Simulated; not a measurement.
**GeSb2Te4: a test of stability by relaxation**

This session takes GeSb2Te4 and sets out to relax the cell, break the symmetry and see whether a relaxation comes back and disturb the structure and relax it again.

Computed with an electronic-structure code (DFT LDA, scalar-relativistic, plane waves, PAW, unless a step's input says otherwise).

## 1. Starting point

Symmetry: R-3m, No. 166, trigonal system. Conventional cell: a = 4.319 Å, b = 4.319 Å, c = 39.684 Å, α = 90.00°, β = 90.00°, γ = 120.00°. Around Ge (site symmetry -3m) lie 6 Te at 3.01 Å. Around Sb (site symmetry 3m) lie 3 Te at 3.03 Å and 3 Sb at 3.24 Å. Around Te (site symmetry 3m) lie 3 Sb at 3.03 Å and 3 Te at 3.31 Å. Te (site symmetry 3m) is surrounded by 3 Ge at 3.01 Å and 3 Te at 3.31 Å.

Structure file:

```xyz
7
Lattice="2.1593 1.2467 13.2280 -2.1593 1.2467 13.2280 0.0000 -2.4933 13.2280" Properties=species:S:1:pos:R:3 pbc="T T T"
Ge    0.0000    0.0000    0.0000
Sb    0.0000    0.0000    5.5792
Sb    0.0000    0.0000   34.1050
Te    0.0000    0.0000   17.0768
Te    0.0000    0.0000   22.6074
Te    0.0000    0.0000   11.5492
Te    0.0000    0.0000   28.1349
```

The structure comes from the Materials Project (structure only).

## 2. A first look at the start

input.yaml reads:

```yaml
crystal:
  lattice:
    - [2.1592890373, 1.246666107, 13.2280394098]
    - [-2.1592890373, 1.246666107, 13.2280394098]
    - [0.0, -2.4933322139, 13.2280394098]
  atoms:
    - { symbol: Ge, position: [0.0, 0.0, 0.0] }
    - { symbol: Sb, position: [0.140589, 0.140589, 0.140589] }
    - { symbol: Sb, position: [0.859411, 0.859411, 0.859411] }
    - { symbol: Te, position: [0.430317, 0.430317, 0.430317] }
    - { symbol: Te, position: [0.569683, 0.569683, 0.569683] }
    - { symbol: Te, position: [0.291028, 0.291028, 0.291028] }
    - { symbol: Te, position: [0.708972, 0.708972, 0.708972] }
basis:
  ecutwfc: 420
kpoints:
  mp_grid: { grid: [6, 6, 6] }
hamiltonian:
  xc: lda
scf:
  occupations: { method: gaussian, width: 0.1 }
output:
  forces: true
  stress: true
  eigenvalues: true
```

Command:

```sh
$ dft run input.yaml --threads 2 --pin off --max-ram 5120MiB --backend cpu --events-out ev --progress --plain --runs-dir out
```

Log, shortened:

```text
[...]
SCF converged after 9 iterations
Free energy (F): -44196.017235 eV
[...]
E sigma→0 (E₀):  -44196.012274 eV
Entropy (-TS):   -0.009923 eV (-1.418 meV/atom)
Fermi energy:    9.082373 eV
[...]
--- Forces (eV/Å), atoms counted from 1 ---
  atom   1  Ge    -0.00000000     0.00000000    -0.00000000
  atom   2  Sb     0.00000000    -0.00000000    -0.06932099
  atom   3  Sb     0.00000000     0.00000000     0.06932099
  atom   4  Te     0.00000000     0.00000000     0.02959602
  atom   5  Te     0.00000000    -0.00000000    -0.02959602
  atom   6  Te     0.00000000     0.00000000     0.10708871
  atom   7  Te     0.00000000    -0.00000000    -0.10708871
[...]
--- Stress (GPa, compression-positive) ---
       -3.537713       0.000000      -0.000000
        0.000000      -3.537713      -0.000000
       -0.000000      -0.000000      -3.867364
  P = ⅓ Tr σ = -3.6476 GPa (-36.476 kbar)
--- Band table (eV; the first three rows and the last of 32) ---
[...]
```

Run time: 6.5 s. Hardware: 2 threads of Intel Xeon 6975P-C (Granite Rapids), shared host; peak memory 0.73 GiB.

From the probe: pressure -3.6 GPa, largest force 0.11 eV/Å, gap on this mesh none (metal). The gap decides the next run's mesh: 12×12×12 points.

(Continued in part 2 of 3.)
